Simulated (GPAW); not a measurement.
# NbRu3C (Pm-3m) in GPAW: notebook, part 2 of 2

GPAW 26.7.0.

### 3 Relaxation of cell and atoms, PBEsol+D4

run.py

```python
from ase import Atoms
from ase.calculators.mixing import SumCalculator
from ase.filters import FrechetCellFilter
from ase.io import write
from ase.optimize import BFGS
from dftd4.ase import DFTD4
from gpaw import GPAW, PW, setup_paths

setup_paths.insert(0, '.')

atoms = Atoms(['Ru', 'Ru', 'Ru', 'Nb', 'C'],
              cell=[[4.065138, 0.0, 0.0],
                    [0.0, 4.065138, 0.0],
                    [0.0, 0.0, 4.065138]],
              scaled_positions=[[0.5, 0.5, 0.0],
                                [0.5, 0.0, 0.5],
                                [0.0, 0.5, 0.5],
                                [0.0, 0.0, 0.0],
                                [0.5, 0.5, 0.5]],
              pbc=True)

calc = GPAW(mode=PW(800),
            xc='PBEsol',
            kpts={'size': (5, 5, 5), 'gamma': True},
            occupations={'name': 'fermi-dirac', 'width': 0.05},
            nbands=56,
            convergence={'density': 1e-05, 'forces': 0.0001},
            maxiter=150,
            txt='gpaw.txt')
atoms.calc = SumCalculator([calc, DFTD4(method='pbesol')])
opt = BFGS(FrechetCellFilter(atoms), trajectory='relax.traj', logfile='-')
done = opt.run(fmax=0.02, steps=60)
calc.write('gs.gpw')
write('result.traj', atoms)
print('Converged:', done)
print('Cell:', atoms.cell.cellpar().round(4))
print('Volume:', round(atoms.get_volume(), 4))
print(atoms.get_scaled_positions().round(5))
```

Potentials or basis: PAW data sets generated in the run's folder for this functional, pw.

Command:

```console
> gpaw-setup -f PBEsol C Nb Ru
> OMP_NUM_THREADS=1 python run.py
```

gpaw.txt:

```text
__  _  _
 | _ |_)|_||  |
 |__||  | ||/\| - 26.7.0

Input parameters:
  mode=PW(ecut=800.0),
  convergence={'density': 1e-05, 'forces': 0.0001},
  kpts=MonkhorstPack(size=(5, 5, 5), gamma=True),
  maxiter=150,
  nbands=56,
  occupations=Occupations(name='fermi-dirac', width=0.05),
  xc=XC(name='PBEsol')

Diagonalizing LCAO Hamiltonian
Converting LCAO to pw mode
   .---------.
  /|         |
 * |         |
 | |         |
 |Ru   C     |
 | .--Ru-----.
 |/    Ru   /
 Nb--------*

Atoms  # Å, Bohr magnetons
|   | symbol |        x |        y |        z |    initial magnetic moments |
|---|--------|----------|----------|----------|-----------------------------|
| 0 |     Ru | 2.032569 | 2.032569 | 0.000000 | ( 0.0000,  0.0000,  0.0000) |
| 1 |     Ru | 2.032569 | 0.000000 | 2.032569 | ( 0.0000,  0.0000,  0.0000) |
| 2 |     Ru | 0.000000 | 2.032569 | 2.032569 | ( 0.0000,  0.0000,  0.0000) |
| 3 |     Nb | 0.000000 | 0.000000 | 0.000000 | ( 0.0000,  0.0000,  0.0000) |
| 4 |      C | 2.032569 | 2.032569 | 2.032569 | ( 0.0000,  0.0000,  0.0000) |

Unit cell  # Å
| periodic |        x |        y |        z |  lengths |    angles |
|----------|----------|----------|----------|----------|-----------|
|      yes | 4.065138 | 0.000000 | 0.000000 | 4.065138 | 90.000000 |
|      yes | 0.000000 | 4.065138 | 0.000000 | 4.065138 | 90.000000 |
|      yes | 0.000000 | 0.000000 | 4.065138 | 4.065138 | 90.000000 |

Number of symmetries: 48
Symmetry operations  # r_c * U_cc + t_c -> r_c
|    | kind |            matrix            |
|----|------|------------------------------|
|  0 |  E   |  1, 0, 0,  0, 1, 0,  0, 0, 1 |
|  1 |  σ   |  1, 0, 0,  0, 1, 0,  0, 0,-1 |
|  2 |  σ   |  1, 0, 0,  0, 0, 1,  0, 1, 0 |
|  3 |  C4  |  1, 0, 0,  0, 0, 1,  0,-1, 0 |
|  4 |  C4  |  1, 0, 0,  0, 0,-1,  0, 1, 0 |
|  5 |  σ   |  1, 0, 0,  0, 0,-1,  0,-1, 0 |
|  6 |  σ   |  1, 0, 0,  0,-1, 0,  0, 0, 1 |
|  7 |  C2  |  1, 0, 0,  0,-1, 0,  0, 0,-1 |
|  8 |  σ   |  0, 1, 0,  1, 0, 0,  0, 0, 1 |
[... 255 lines left out ...]
No gap
No difference between direct/indirect transitions

Stress tensor  # eV/Ang^3
|         x |         y |        z |
[... 340 lines left out ...]
|----------|-----------|-----------|-----------|----------|-----------|
|      yes |  3.991242 |  0.000000 | -0.000000 | 3.991242 | 90.000000 |
|      yes | -0.000000 |  3.991242 | -0.000000 | 3.991242 | 90.000000 |
|      yes |  0.000000 | -0.000000 |  3.991242 | 3.991242 | 90.000000 |

Number of symmetries: 48
Symmetry operations  # r_c * U_cc + t_c -> r_c
|    | kind |            matrix            |
|----|------|------------------------------|
|  0 |  E   |  1, 0, 0,  0, 1, 0,  0, 0, 1 |
|  1 |  σ   |  1, 0, 0,  0, 1, 0,  0, 0,-1 |
|  2 |  σ   |  1, 0, 0,  0, 0, 1,  0, 1, 0 |
|  3 |  C4  |  1, 0, 0,  0, 0, 1,  0,-1, 0 |
|  4 |  C4  |  1, 0, 0,  0, 0,-1,  0, 1, 0 |
|  5 |  σ   |  1, 0, 0,  0, 0,-1,  0,-1, 0 |
|  6 |  σ   |  1, 0, 0,  0,-1, 0,  0, 0, 1 |
|  7 |  C2  |  1, 0, 0,  0,-1, 0,  0, 0,-1 |
|  8 |  σ   |  0, 1, 0,  1, 0, 0,  0, 0, 1 |
[... 255 lines left out ...]
No gap
No difference between direct/indirect transitions

Stress tensor  # eV/Ang^3
|         x |         y |         z |
|-----------|-----------|-----------|
| -0.024671 | -0.000000 |  0.000000 |
| -0.000000 | -0.024671 | -0.000000 |
|  0.000000 | -0.000000 | -0.024671 |

Forces  # eV/Ang
|        x |        y |        z |
|----------|----------|----------|
|  0.00000 | -0.00000 | -0.00000 |  # Ru   0
| -0.00000 |  0.00000 |  0.00000 |  # Ru   1
| -0.00000 |  0.00000 |  0.00000 |  # Ru   2
|  0.00000 |  0.00000 | -0.00000 |  # Nb   3
| -0.00000 | -0.00000 | -0.00000 |  # C    4

Interpolating wave functions to new cell

         Ru   C
            Ru
              Ru
       Nb

Atoms  # Å, Bohr magnetons
|   | symbol |         x |         y |         z |    initial magnetic moments |
|---|--------|-----------|-----------|-----------|-----------------------------|
| 0 |     Ru |  1.997675 |  1.997675 | -0.000000 | ( 0.0000,  0.0000,  0.0000) |
| 1 |     Ru |  1.997675 | -0.000000 |  1.997675 | ( 0.0000,  0.0000,  0.0000) |
| 2 |     Ru | -0.000000 |  1.997675 |  1.997675 | ( 0.0000,  0.0000,  0.0000) |
| 3 |     Nb |  0.000000 |  0.000000 |  0.000000 | ( 0.0000,  0.0000,  0.0000) |
| 4 |      C |  1.997675 |  1.997675 |  1.997675 | ( 0.0000,  0.0000,  0.0000) |

Unit cell  # Å
| periodic |         x |         y |         z |  lengths |    angles |
|----------|-----------|-----------|-----------|----------|-----------|
|      yes |  3.995350 |  0.000000 | -0.000000 | 3.995350 | 90.000000 |
|      yes | -0.000000 |  3.995350 | -0.000000 | 3.995350 | 90.000000 |
|      yes |  0.000000 | -0.000000 |  3.995350 | 3.995350 | 90.000000 |

Number of symmetries: 48
Symmetry operations  # r_c * U_cc + t_c -> r_c
|    | kind |            matrix            |
|----|------|------------------------------|
|  0 |  E   |  1, 0, 0,  0, 1, 0,  0, 0, 1 |
|  1 |  σ   |  1, 0, 0,  0, 1, 0,  0, 0,-1 |
|  2 |  σ   |  1, 0, 0,  0, 0, 1,  0, 1, 0 |
|  3 |  C4  |  1, 0, 0,  0, 0, 1,  0,-1, 0 |
|  4 |  C4  |  1, 0, 0,  0, 0,-1,  0, 1, 0 |
|  5 |  σ   |  1, 0, 0,  0, 0,-1,  0,-1, 0 |
|  6 |  σ   |  1, 0, 0,  0,-1, 0,  0, 0, 1 |
|  7 |  C2  |  1, 0, 0,  0,-1, 0,  0, 0,-1 |
|  8 |  σ   |  0, 1, 0,  1, 0, 0,  0, 0, 1 |
[... 252 lines left out ...]
No gap
No difference between direct/indirect transitions

Stress tensor  # eV/Ang^3
|         x |         y |         z |
|-----------|-----------|-----------|
| -0.018474 | -0.000000 |  0.000000 |
| -0.000000 | -0.018474 | -0.000000 |
|  0.000000 | -0.000000 | -0.018474 |

Forces  # eV/Ang
|        x |        y |        z |
|----------|----------|----------|
|  0.00000 |  0.00000 |  0.00000 |  # Ru   0
|  0.00000 | -0.00000 |  0.00000 |  # Ru   1
| -0.00000 | -0.00000 | -0.00000 |  # Ru   2
|  0.00000 | -0.00000 | -0.00000 |  # Nb   3
|  0.00000 |  0.00000 | -0.00000 |  # C    4

# Writing to gs.gpw (mode='')
```

It took 71 s on 1 thread of AMD EPYC 9R45 (Zen 5), shared host; peak memory 0.32 GiB.

What came out:

```yaml
Free_energy: -53.4742 eV
Relaxed_volume: 12.76 Å³/atom
Relaxed_cell: a = 3.995 Å, b = 3.995 Å, c = 3.995 Å, α = 90.00°, β = 90.00°, γ = 90.00°
Space_group_after_relaxing_to_0.05_Å: Pm-3m (No. 221)
Energy_gained_by_relaxing: 32.3 meV/atom
Ionic_steps: 4
Pressure_after_relaxing: 0.0 GPa
Band_gap_on_the_k_mesh: none (metal or under the smearing width)
Dispersion_energy_per_atom: -0.254 eV
```

Step by step:
| step | energy change (eV) | largest force (eV/Å) | pressure (GPa) | volume (Å³) |
| --- | --- | --- | --- | --- |
| 1 | 0.0000 | 0.0000 | -14.56 | 67.18 |
| 2 | -0.0576 | 0.0000 | -11.92 | 66.48 |
| 3 | -0.1607 | 0.0000 | 0.93 | 63.58 |
| 4 | -0.1613 | 0.0000 | -0.05 | 63.78 |

Final structure:
```yaml
crystal:
  lattice:
    - [3.99535, 0.00000, 0.00000]
    - [0.00000, 3.99535, 0.00000]
    - [0.00000, 0.00000, 3.99535]
  atoms:
    - { symbol: Ru, position: [0.50000, 0.50000, 0.00000] }
    - { symbol: Ru, position: [0.50000, 0.00000, 0.50000] }
    - { symbol: Ru, position: [0.00000, 0.50000, 0.50000] }
    - { symbol: Nb, position: [0.00000, 0.00000, 0.00000] }
    - { symbol: C, position: [0.50000, 0.50000, 0.50000] }
```

Levels at points of the mesh, in eV from the Fermi level:
| k point | band 30 | band 31 | band 32 | band 33 | band 34 | band 35 |
| --- | --- | --- | --- | --- | --- | --- |
| (0.00, 0.00, 0.00) | -1.41 | -1.41 | 0.73 | 0.75 | 0.75 | 0.75 |

Caveat: the real-space grid changes only in steps as the cell moves; pairwise dispersion overbinds metals, which lowers pressure and volume.
